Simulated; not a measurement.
**Sr3Ru2O7 (I4/mmm): from the first guess to the electronic structure**

What volume does Sr3Ru2O7 (I4/mmm) take, and is it a metal or an insulator at this level? The pressure is brought towards zero step by step, and the electronic structure follows.

Program: an electronic-structure code. Level of theory: DFT r²SCAN, scalar-relativistic, plane waves, PAW (the target; the first runs use scalar-relativistic PBE). These are calculated values, not measurements.

**What was measured.**

Sr₃Ru₂O₇ is the n = 2 Ruddlesden–Popper ruthenate, built of double layers of corner-sharing RuO₆ octahedra that are rotated about c. In the tetragonal I4/mmm description, which leaves this rotation out, neutron diffraction on an image-furnace crystal gives a = 3.87 ± 0.01 Å and c = 20.77 ± 0.05 Å at 4 K [1].

Single-crystal X-ray diffraction, refined in the same average symmetry with a split, half-occupied equatorial oxygen site, gives a rotation of 6.7 ± 0.6° at 298 K, 7.5 ± 0.3° at 200 K and 8.1 ± 0.2° at 90 K, with no measured tilt [2]. Of the three, the 90 K angle is the most suitable to set beside a static calculation, which leaves out thermal motion. A model with ordered rotations needs a larger cell of lower symmetry than I4/mmm.

The bond from Ru to the inner apical oxygen, which links the two layers, lengthens from 2.0195 ± 0.0011 Å at 298 K to 2.0263 ± 0.0010 Å at 90 K [2]. A fit to the magnetic bilayer structure factor in inelastic neutron scattering, averaged over temperature, puts the Ru layers 4.2 ± 0.2 Å apart [1]; twice the bond length agrees with this and is much the sharper test.

Elastic neutron scattering found no magnetic order in the (h0l) plane down to 0.08 K in zero field [1]. The effective moment of 2.50 ± 0.05 μB per Ru comes from a Curie–Weiss fit with constant background between 150 and 300 K, with 1 T in the ab plane [1]; it is not an ordered moment.

Neutron scans at Q = (0.75 0 8.5) tentatively show two phonon peaks, near 7 and 15 meV [1]. The upper is attributed there to octahedral rotation, likely the mode seen at about 14.5 meV in earlier Raman work [1].

Sources

[1] "Temperature dependent bilayer ferromagnetism in Sr3Ru2O7" (2006, arXiv:cond-mat/0601134)
[2] "Surface and Bulk Structural Properties of Single Crystalline Sr3Ru2O7" (2010, arXiv:1003.5221)

The values used for the comparison:

“Temperature dependent bilayer ferromagnetism in Sr3Ru2O7”, 2006, arxiv:cond-mat/0601134 reports, for a bulk crystal of Sr3Ru2O7 at 4 K: lattice constant a 3.87 ± 0.01 Å; lattice constant c 20.77 ± 0.05 Å.

How close the calculation comes is told below.

**1. The starting structure**

The structure is tetragonal, space group I4/mmm (No. 139). The conventional cell has a = 3.870 Å, b = 3.870 Å, c = 20.770 Å, α = 90.00°, β = 90.00°, γ = 90.00°. Sr (site symmetry 4/mmm) has 12 O at 2.74 to 2.78 Å as nearest neighbours. Sr (site symmetry 4mm) is surrounded by 9 O at 2.48 to 2.74 Å. Ru (site symmetry 4mm) is surrounded by 6 O at 1.94 to 2.04 Å. O (site symmetry 4/mmm) is surrounded by 2 Ru at 2.02 Å and 4 Sr at 2.74 Å. O (site symmetry 4mm) has 1 Ru at 2.04 Å and 5 Sr at 2.48 to 2.74 Å as nearest neighbours. O (site symmetry 2mm) has 2 Ru at 1.94 Å and 4 Sr at 2.68 to 2.78 Å as nearest neighbours.

As a file:

```xyz
12
Lattice="-1.9350 1.9350 10.3850 1.9350 -1.9350 10.3850 1.9350 1.9350 -10.3850" Properties=species:S:1:pos:R:3 pbc="T T T"
Sr    0.0000    0.0000   10.3850
Sr    0.0000    0.0000    6.5301
Sr    0.0000    0.0000   14.2399
Ru    0.0000    0.0000    2.0188
Ru    0.0000    0.0000   18.7512
O     0.0000    0.0000    0.0000
O     0.0000    0.0000    4.0543
O     0.0000    0.0000   16.7157
O     0.0000    1.9350    1.9960
O     1.9350    0.0000    1.9960
O     1.9350    0.0000    8.3890
O     0.0000    1.9350    8.3890
```

The moments start at Ru 2.00 μB.

**2. Full relaxation (PBE, 8×8×8 mesh)**

input.yaml reads:

```yaml
crystal:
  lattice:
    - [-1.935, 1.935, 10.385]
    - [1.935, -1.935, 10.385]
    - [1.935, 1.935, -10.385]
  atoms:
    - { symbol: Sr, position: [0.5, 0.5, 0.0] }
    - { symbol: Sr, position: [0.3144, 0.3144, 0.0] }
    - { symbol: Sr, position: [0.6856, 0.6856, 0.0] }
    - { symbol: Ru, position: [0.0972, 0.0972, 0.0], spin: 2.0 }
    - { symbol: Ru, position: [0.9028, 0.9028, 0.0], spin: 2.0 }
    - { symbol: O, position: [0.0, 0.0, 0.0] }
    - { symbol: O, position: [0.1952, 0.1952, 0.0] }
    - { symbol: O, position: [0.8048, 0.8048, 0.0] }
    - { symbol: O, position: [0.5961, 0.0961, 0.5] }
    - { symbol: O, position: [0.0961, 0.5961, 0.5] }
    - { symbol: O, position: [0.4039, 0.9039, 0.5] }
    - { symbol: O, position: [0.9039, 0.4039, 0.5] }
basis:
  ecutwfc: 420
  ecutrho_ratio: 4
kpoints:
  mp_grid: { grid: [8, 8, 8] }
hamiltonian:
  xc: pbe
scf:
  occupations: { method: gaussian, width: 0.05 }
output:
  forces: true
  stress: true
  eigenvalues: true
  populations: true
magnetization:
  spin_polarized: true
relax:
  f_tol: 0.03
  max_steps: 60
  cell: { stress_tol: 0.3 }
```

The run is started by

```console
dft run input.yaml --threads 4 --pin off --max-ram 10240MiB --backend cpu --events-out ev --progress --plain --runs-dir out
```

What it wrote:

```text
Warning: RAYON_NUM_THREADS=4 ignored (pool sized by the plan → 4); use --threads N
basis.fft_grid_basis auto: the FFT boxes are laid along the combinations [[1, 0, 1], [0, 1, 1], [0, 0, 1]] of the cell's own vectors, 3.870, 3.870 and 10.739 Å long. The dense box has 27×27×72 points. Along the cell's own vectors, as sized, it would have 72×72×72, 7.11 times as many. Of the 16 symmetry operations that the crystal satisfies within crystal.symmetry.tolerance (time reversal apart; of a slab, those that keep its plane) the dense box along the cell's own vectors carries 16, and the one as laid loses 12 of those. basis.fft_grid_basis: typed keeps the cell's own vectors: state it where this run's energies or levels are differenced outside the engine with another run's, or held beside a run that keeps those vectors.
Engine: dft, aarch64-unknown-linux-gnu
Pseudopotentials: kind: paw
Pseudopotential: Sr, paw, valence charge 10, recommended cutoff 420 eV (normal), Sr.paw
Pseudopotential: Ru, paw, valence charge 16, recommended cutoff 420 eV (normal), Ru.paw
Pseudopotential: O, paw, valence charge 6, recommended cutoff 420 eV (normal), O.paw
Functional definition: PBE
  parameter kappa = 0.804
  parameter beta = 0.06672455060314922
  exchange = pbe_x(kappa = kappa, mu = beta*pi^2/3)
  correlation = pbe_c(beta = beta)
Crystal: 12 atoms, lattice volume = 155.535 Å³
Basis set: ecut = 420 eV, 3047 PW (Γ), FFT grids on a1+a3, a2+a3, a3, exchange–correlation on 54×54×144 points (8 copies of the dense FFT grid, shifted against one another)
Bands: 66, of which v1, the nominal top of the filled ones, is band 52 counted from 1 (51 counted from 0)
Symmetry: 16 space group operations
Space group: I4/mmm (ITA 139), of the structure as read, at distance tolerance 5.4e-5 Å
Magnetic group: BNS 139.531 (UNI 1191), of the structure as read, at distance tolerance 5.4e-5 Å
k-points: 59 of 512
Non-local potential: Sr, projectors of the file, l = 0: 3, l = 1: 2, l = 2: 2
Non-local potential: Ru, projectors of the file, l = 0: 3, l = 1: 2, l = 2: 2, l = 3: 1
Non-local potential: O, projectors of the file, l = 0: 2, l = 1: 2, l = 2: 1
PAW form: soft (Blöchl's): semilocal exchange-correlation on the pseudo side does not see the compensation charge
PAW one-centre angular grid: Sr, 110 points (default); XC on 64 Gauss nodes
PAW one-centre angular grid: Ru, 590 points (default); XC on 64 Gauss nodes
PAW one-centre angular grid: O, 110 points (default); XC on 64 Gauss nodes
Initial density: superposition of atomic densities (chi_scale 0.1, normalization cell, long waves 18 % of neutral atoms (reshape's long-wave potential 1.18 eV rms, cloud 2.61 Å wide))
Starting moments: Σ|m| = 4 μB on 2 of 12 sites
Initial wavefunctions: pseudopotential atomic-orbital guess
Functional: x = pbe(κ = 0.804, μ = 0.2195149727645171), c = pbe(β = 0.06672455060314922)
SCF iter   1: F=—  HF=-26374.490367 eV  |F-HF|=—  |Δ(HF+E_count)|=         —  Δρ=6.29e-2 (↑6.29e-2 ↓4.82e-2)  dr2=6.02e1  dr2_m=3.63e-1  M=3.623 μB ∫|m|=3.729 μB  β_m=0.30  ethr=3.10e-3  ⟨swp⟩=11.5  Hψ=41020  notcnv=0  defer=9
Mixer restart at iter 1: flushing history
preconditioner: auto → Kerker (q_TF=auto, 2.551 Å⁻¹)  [metal: Δε(μ)=0.001 eV  Ē_g=12.998 eV  σ=0.050 eV  W_gap=0.01  n_scr=44 (ndim 8)  ℏωp=27.0 eV  f_vac=0.000  D(μ)=7.71/eV (n_scr^D=68)]
spin=Collinear: Kerker preconditioning applied to the charge; magnetization (m = ρ↑ − ρ↓) channel mixes plain (no charge-response kernel on spin).
SCF iter   2: F=—  HF=-26372.321398 eV  |F-HF|=—  |Δ(HF+E_count)|=    2.17e0  Δρ=4.21e-2 (↑4.21e-2 ↓3.06e-2)  dr2=2.76e1  dr2_m=1.98e-1  M=3.616 μB ∫|m|=3.716 μB  β_m=0.55  ethr=3.10e-3  ⟨swp⟩=3.0  Hψ=15470  notcnv=0  defer=752
SCF iter   3: F=—  HF=-26368.866355 eV  |F-HF|=—  |Δ(HF+E_count)|=    3.46e0  Δρ=1.29e-2 (↑1.29e-2 ↓1.16e-2)  dr2=4.77e0  dr2_m=2.81e-2  M=3.514 μB ∫|m|=3.599 μB  β_m=0.68  ethr=3.10e-3  ⟨swp⟩=3.4  Hψ=15088  notcnv=0  defer=868
SCF iter   4: F=—  HF=-26368.374528 eV  |F-HF|=—  |Δ(HF+E_count)|=   4.92e-1  Δρ=8.68e-3 (↑7.98e-3 ↓8.68e-3)  dr2=1.37e0  dr2_m=1.51e-2  M=3.331 μB ∫|m|=3.414 μB  β_m=0.75  ethr=3.10e-3  ⟨swp⟩=3.5  Hψ=13049  notcnv=0  defer=916
SCF iter   5: F=—  HF=-26368.293285 eV  |F-HF|=—  |Δ(HF+E_count)|=   8.12e-2  Δρ=6.36e-3 (↑6.36e-3 ↓6.35e-3)  dr2=9.91e-1  dr2_m=4.30e-3  M=3.260 μB ∫|m|=3.329 μB  β_m=0.73  ethr=1.31e-3  ⟨swp⟩=2.3  Hψ=11048  notcnv=0  defer=887
SCF iter   6: F=—  HF=-26368.164849 eV  |F-HF|=—  |Δ(HF+E_count)|=   1.28e-1  Δρ=4.04e-3 (↑4.04e-3 ↓3.78e-3)  dr2=3.47e-1  dr2_m=6.11e-3  M=3.002 μB ∫|m|=3.072 μB  β_m=0.72  ethr=9.52e-4  ⟨swp⟩=2.6  Hψ=9146  notcnv=0  defer=882
SCF iter   7: F=—  HF=-26368.143297 eV  |F-HF|=—  |Δ(HF+E_count)|=         —  Δρ=4.96e-3 (↑4.96e-3 ↓3.04e-3)  dr2=1.47e-1  dr2_m=1.62e-2  M=2.685 μB ∫|m|=2.745 μB  β_m=0.72  ethr=3.34e-4  ⟨swp⟩=2.6  Hψ=11492  notcnv=0  defer=890
Mixer restart at iter 7: flushing history
SCF iter   8: F=—  HF=-26368.146398 eV  |F-HF|=—  |Δ(HF+E_count)|=         —  Δρ=4.01e-3 (↑4.01e-3 ↓3.56e-3)  dr2=1.01e-1  dr2_m=1.73e-2  M=2.455 μB ∫|m|=2.513 μB  β_m=0.72  ethr=1.42e-4  ⟨swp⟩=2.0  Hψ=9644  notcnv=0  defer=892
Mixer restart at iter 8: flushing history
SCF iter   9: F=—  HF=-26368.144267 eV  |F-HF|=—  |Δ(HF+E_count)|=   2.13e-3  Δρ=2.44e-3 (↑2.44e-3 ↓2.06e-3)  dr2=6.88e-2  dr2_m=6.15e-3  M=2.367 μB ∫|m|=2.419 μB  β_m=0.83  ethr=9.68e-5  ⟨swp⟩=1.9  Hψ=8931  notcnv=0  defer=892
SCF iter  10: F=—  HF=-26368.136151 eV  |F-HF|=—  |Δ(HF+E_count)|=   8.12e-3  Δρ=7.91e-4 (↑7.91e-4 ↓7.01e-4)  dr2=2.79e-2  dr2_m=8.93e-5  M=2.272 μB ∫|m|=2.315 μB  β_m=0.83  ethr=6.61e-5  ⟨swp⟩=1.8  Hψ=8138  notcnv=0  defer=892
SCF iter  11: F=—  HF=-26368.132644 eV  |F-HF|=—  |Δ(HF+E_count)|=   3.51e-3  Δρ=7.54e-4 (↑7.31e-4 ↓7.54e-4)  dr2=1.02e-2  dr2_m=5.74e-4  M=2.256 μB ∫|m|=2.296 μB  β_m=0.92  ethr=2.68e-5  ⟨swp⟩=2.1  Hψ=9670  notcnv=0  defer=883
SCF iter  12: F=—  HF=-26368.130543 eV  |F-HF|=—  |Δ(HF+E_count)|=   2.10e-3  Δρ=3.42e-4 (↑3.40e-4 ↓3.42e-4)  dr2=5.68e-4  dr2_m=6.71e-5  M=2.301 μB ∫|m|=2.344 μB  β_m=0.96  ethr=9.79e-6  ⟨swp⟩=2.0  Hψ=10827  notcnv=0  defer=887
SCF iter  13: F=—  HF=-26368.130788 eV  |F-HF|=—  |Δ(HF+E_count)|=   2.45e-4  Δρ=1.09e-4 (↑1.02e-4 ↓1.09e-4)  dr2=6.14e-5  dr2_m=2.41e-6  M=2.290 μB ∫|m|=2.332 μB  β_m=0.94  ethr=5.46e-7  ⟨swp⟩=2.1  Hψ=12460  notcnv=0  defer=877
SCF iter  14: F=—  HF=-26368.128942 eV  |F-HF|=—  |Δ(HF+E_count)|=   1.85e-3  Δρ=3.81e-5 (↑3.81e-5 ↓3.14e-5)  dr2=9.77e-6  dr2_m=1.64e-7  M=2.290 μB ∫|m|=2.332 μB  β_m=0.95  ethr=5.91e-8  ⟨swp⟩=2.1  Hψ=13625  notcnv=0  defer=873
SCF iter  15: F=—  HF=-26368.128944 eV  |F-HF|=—  |Δ(HF+E_count)|=   1.57e-6  Δρ=1.84e-5 (↑1.54e-5 ↓1.84e-5)  dr2=3.18e-6  dr2_m=1.16e-7  M=2.290 μB ∫|m|=2.333 μB  β_m=0.98  ethr=9.40e-9  ⟨swp⟩=2.0  Hψ=10504  notcnv=0  defer=873
SCF iter  16: F=—  HF=-26368.128944 eV  |F-HF|=—  |Δ(HF+E_count)|=   9.21e-8  Δρ=8.27e-6 (↑8.27e-6 ↓7.72e-6)  dr2=4.64e-7  dr2_m=2.45e-8  M=2.289 μB ∫|m|=2.332 μB  β_m=0.98  ethr=3.06e-9  ⟨swp⟩=2.0  Hψ=12593  notcnv=0  defer=873
SCF iter  17: F=—  HF=-26368.128944 eV  |F-HF|=—  |Δ(HF+E_count)|=   1.29e-7  Δρ=3.15e-6 (↑2.37e-6 ↓3.15e-6)  dr2=6.55e-8  dr2_m=1.69e-9  M=2.289 μB ∫|m|=2.331 μB  β_m=0.99  ethr=4.46e-10  ⟨swp⟩=2.0  Hψ=11952  notcnv=0  defer=873
SCF iter  18: F=-26368.128944 eV  HF=-26368.128944 eV  |F-HF|=1.44e-8  |Δ(HF+E_count)|=   1.51e-8  Δρ=1.96e-6 (↑1.96e-6 ↓1.84e-6)  dr2=1.99e-8  dr2_m=1.33e-10  M=2.289 μB ∫|m|=2.331 μB  ethr=6.30e-11  ⟨swp⟩=12.8  Hψ=43393  notcnv=0
SCF 1 converged in 18 iterations: F = -26368.128944 eV  dr2 = 1.99e-8
relax step   1: F+E_penalty+E_count = -26368.12894401 eV  Δ(F+E_penalty+E_count) = +0.000e0 eV  max|allowed force component| = 3.249e-1 eV/Å  Δτ_max = 0.0000 Å  P = +4.410 GPa  Ω = 155.535 Å³  (18 SCF iters, dr2 threshold 1.00e-7 eV, accepted)
[... from here on, the SCF cycles and remarks between the steps are left out, and one step in 2 is shown ...]
relax step   2: F+E_penalty+E_count = -26368.18917763 eV  Δ(F+E_penalty+E_count) = -6.023e-2 eV  max|allowed force component| = 1.301e-1 eV/Å  Δτ_max = 0.0282 Å  P = +0.120 GPa  Ω = 159.338 Å³  energy of the carried Pulay correction = -1.287e-2 eV  (14 SCF iters, dr2 threshold 1.20e-6 eV, accepted)
relax step   4: F+E_penalty+E_count = -26368.21106255 eV  Δ(F+E_penalty+E_count) = -1.872e-2 eV  max|allowed force component| = 1.456e-1 eV/Å  Δτ_max = 0.0096 Å  P = +0.133 GPa  Ω = 160.098 Å³  energy of the carried Pulay correction = -1.540e-2 eV  (12 SCF iters, dr2 threshold 1.20e-6 eV, accepted)
relax step   6: F+E_penalty+E_count = -26368.23816493 eV  Δ(F+E_penalty+E_count) = -2.710e-2 eV  max|allowed force component| = 7.648e-2 eV/Å  Δτ_max = 0.0185 Å  P = -0.635 GPa  Ω = 161.213 Å³  energy of the carried Pulay correction = -1.910e-2 eV  (15 SCF iters, accepted)
relax step   8: F+E_penalty+E_count = -26368.24916319 eV  Δ(F+E_penalty+E_count) = -1.100e-2 eV  max|allowed force component| = 5.321e-2 eV/Å  Δτ_max = 0.0063 Å  P = -0.180 GPa  Ω = 160.818 Å³  energy of the carried Pulay correction = -1.779e-2 eV  (15 SCF iters, accepted)
relax step  10: F+E_penalty+E_count = -26368.27558863 eV  Δ(F+E_penalty+E_count) = -2.545e-2 eV  max|allowed force component| = 9.877e-3 eV/Å  Δτ_max = 0.0000 Å  P = +0.262 GPa  Ω = 160.641 Å³  stress off target by 3.85e-1 GPa  SCF on the basis re-selected at this cell (its energy is not comparable with the rows above)  (10 SCF iters)
relax step  12: F+E_penalty+E_count = -26368.27602768 eV  Δ(F+E_penalty+E_count) = -1.219e-3 eV  max|allowed force component| = 1.082e-2 eV/Å  Δτ_max = 0.0000 Å  P = -0.045 GPa  Ω = 161.005 Å³  stress off target by 7.30e-2 GPa  SCF on the basis re-selected at this cell (its energy is not comparable with the rows above)  (6 SCF iters)
[... 1 line left out ...]
SCF converged after 6 iterations
Magnetization: 4.0165 μB (54.0083 up, 49.9917 down)
Absolute magnetization: 4.0983 μB (∫|ρ↑−ρ↓|, with the PAW one-centre terms)
Spin contamination: 0.0096 ħ² per cell (⟨S²⟩ above its minimum at these occupations)
Per-site moments (μB) at R_I (Å): [(0.008937597726478516, 1.1540888009516324), (0.003388404758245142, 1.0121846314983416), (0.003388404758245301, 1.012184631498343), (1.0747579717573819, 0.8190631690237599), (1.074757971757382, 0.8190631690237598), (0.23446026632039063, 0.8235262545746485), (0.07091724629437224, 0.8266934019898894), (0.07091724629437236, 0.8266934019898916), (0.15523143232557968, 0.8190631690237599), (0.1552314323255792, 0.8190631690237599), (0.15523143232557926, 0.8190631690237598), (0.15523143232557884, 0.8190631690237598)]
Free energy (F): -26368.276028 eV
Harris-Foulkes:  -26368.276028 eV  (|F-HF|=2.29e-10)
Internal energy: -26368.274528 eV  (E = F + TS)
E sigma→0 (E₀):  -26368.275278 eV
Entropy (-TS):   -0.001499 eV (-0.125 meV/atom)
Fermi energy:    11.654231 eV
--- Per-component energies (eV) ---
  E_band       = -568.804438
  E_kinetic    = 2984.058248
  E_local      = -8981.766331  (includes V_loc(G=0)·N_el)
  E_nonlocal   = 1630.566313
  E_hartree    = 3117.261372
  E_xc         = -1417.768209
  E_vxc        = -1624.005850  (∫ρ·V_xc dr)
  E_paw        = -16110.374953  (= ΣΔE_a)
  E_vpaw       = -812.195980  (= ΣTr[D̂ρ^β])
  E_aug_tail   = 0.016967  (compensation charges beyond the density's cutoff)
  E_ewald      = -7590.267934
  E_smearing   = -0.001499  (= −TS)
  E_closure    = -0.000000  (closes the sum)
  Σ components = -26368.276028   (vs F -26368.276028, Δ=0.00e0)
--- Forces (eV/Å), atoms counted from 1 ---
  atom   1  Sr    -0.00000000     0.00000000     0.00000000
  atom   2  Sr     0.00000000     0.00000000    -0.00058891
  atom   3  Sr    -0.00000000    -0.00000000     0.00058891
  atom   4  Ru     0.00000000     0.00000000    -0.01010244
  atom   5  Ru     0.00000000     0.00000000     0.01010244
  atom   6  O      0.00000000     0.00000000     0.00000000
  atom   7  O     -0.00000000     0.00000000     0.01081920
  atom   8  O     -0.00000000     0.00000000    -0.01081920
  atom   9  O      0.00000000     0.00000000     0.00464312
  atom  10  O      0.00000000     0.00000000     0.00464312
  atom  11  O     -0.00000000     0.00000000    -0.00464312
  atom  12  O      0.00000000    -0.00000000    -0.00464312
  max |Σ_I F_I| component: 4.34e-18 eV/Å
--- Stress (GPa, compression-positive) ---
       -0.072961      -0.000000       0.000000
       -0.000000      -0.072961      -0.000000
       -0.000000      -0.000000       0.009740
  P = ⅓ Tr σ = -0.0454 GPa (-0.454 kbar)
--- Band table (eV; the first three rows and the last of 118) ---
[... 4 lines left out ...]
--- Relaxed structure (10 steps of the walk, 8 accepted, 2 SCFs on fresh bases) ---
  F+E_penalty+E_count = -26368.27602768 eV   max|allowed force component| = 1.082e-2 eV/Å   (the final SCF, on the basis selected at the relaxed cell)
  cell:  # Å, volume = 161.0047 Å³
    - [-1.9854474308101278, 1.9854474308101278, 10.210844061486286]
    - [1.9854474308101278, -1.9854474308101278, 10.210844061486286]
    - [1.9854474308101278, 1.9854474308101278, -10.210844061486286]
  atoms:
    - { symbol: Sr, position: [0.49999999999999994, 0.49999999999999994, 2.578886143706362e-34] }
    - { symbol: Sr, position: [0.3160519045605471, 0.3160519045605471, -3.247910925258231e-33] }
    - { symbol: Sr, position: [0.6839480954394528, 0.6839480954394528, -3.130795797837314e-33] }
    - { symbol: Ru, position: [0.0977601494937891, 0.0977601494937891, -3.20888331584176e-33] }
    - { symbol: Ru, position: [0.9022398505062111, 0.9022398505062111, -3.5126425142594844e-33] }
    - { symbol: O, position: [-6.960052463396227e-21, -6.960052463392416e-21, 3.329437394775535e-33] }
    - { symbol: O, position: [0.19589626854903738, 0.19589626854903738, 3.168905947921006e-33] }
    - { symbol: O, position: [0.8041037314509626, 0.8041037314509626, 2.9005019349129203e-33] }
    - { symbol: O, position: [0.5965248774799687, 0.09652487747996878, 0.5] }
    - { symbol: O, position: [0.09652487747996878, 0.5965248774799687, 0.5] }
    - { symbol: O, position: [0.40347512252003115, 0.9034751225200313, 0.49999999999999994] }
    - { symbol: O, position: [0.9034751225200313, 0.40347512252003115, 0.49999999999999994] }
--- Löwdin populations: 12 sites ---
  site symbol       q [e]    m [muB]
     0     Sr      8.2827     0.0237
     1     Sr      8.2986     0.0128
     2     Sr      8.2986     0.0128
     3     Ru     14.8021     1.2937
     4     Ru     14.8021     1.2937
     5      O      6.8532     0.3038
     6      O      7.0544     0.0961
     7      O      7.0544     0.0961
     8      O      6.8824     0.2033
     9      O      6.8824     0.2033
    10      O      6.8824     0.2033
    11      O      6.8824     0.2033
  spilling = 0.009848 (of n_electrons = 104.000000)
```

Run time: 13 min. Hardware: 4 threads of Arm Neoverse N1, shared host; peak memory 1.2 GiB.

Relaxation path:

```
step  energy from step 1 (meV/atom)  largest force component (eV/Å)  pressure (GPa)  volume (Å³/atom)
   1                            0.0                           0.325            4.41            12.961
   2                           -5.0                           0.130            0.12            13.278
   3                           -5.3                           0.205            0.59            13.274
   4                           -6.8                           0.146            0.13            13.341
   5                           50.1                           1.685           -3.12            13.979
   6                           -9.1                           0.076           -0.64            13.434
   7                           -9.2                           0.233            0.32            13.356
   8                          -10.0                           0.053           -0.18            13.401
   9                          -10.1                           0.011            0.01            13.387
  10                          -12.2                           0.010            0.26            13.387
  11                          -12.2                           0.011           -0.05            13.417
  12                          -12.3                           0.011           -0.05            13.417
```

Step 1 is the start. Steps 5, 7 were tried and not accepted. Step 10 repeats a cell on a basis chosen anew, so the energy can jump there without a move. Step 12 repeats the geometry before it on a plane-wave basis chosen anew for the final cell, which shifts the energy by -0.1 meV/atom. The run keeps the 16 symmetry operations that it found, so it can't reach a distortion that breaks them.

Result: volume 13.417 Å³/atom, pressure -0.05 GPa, a metal on this mesh, moments in the atoms' spheres Ru 1.07; O 0.23, 0.07, 0.16 μB.

(Part 1 of 4 ends here.)
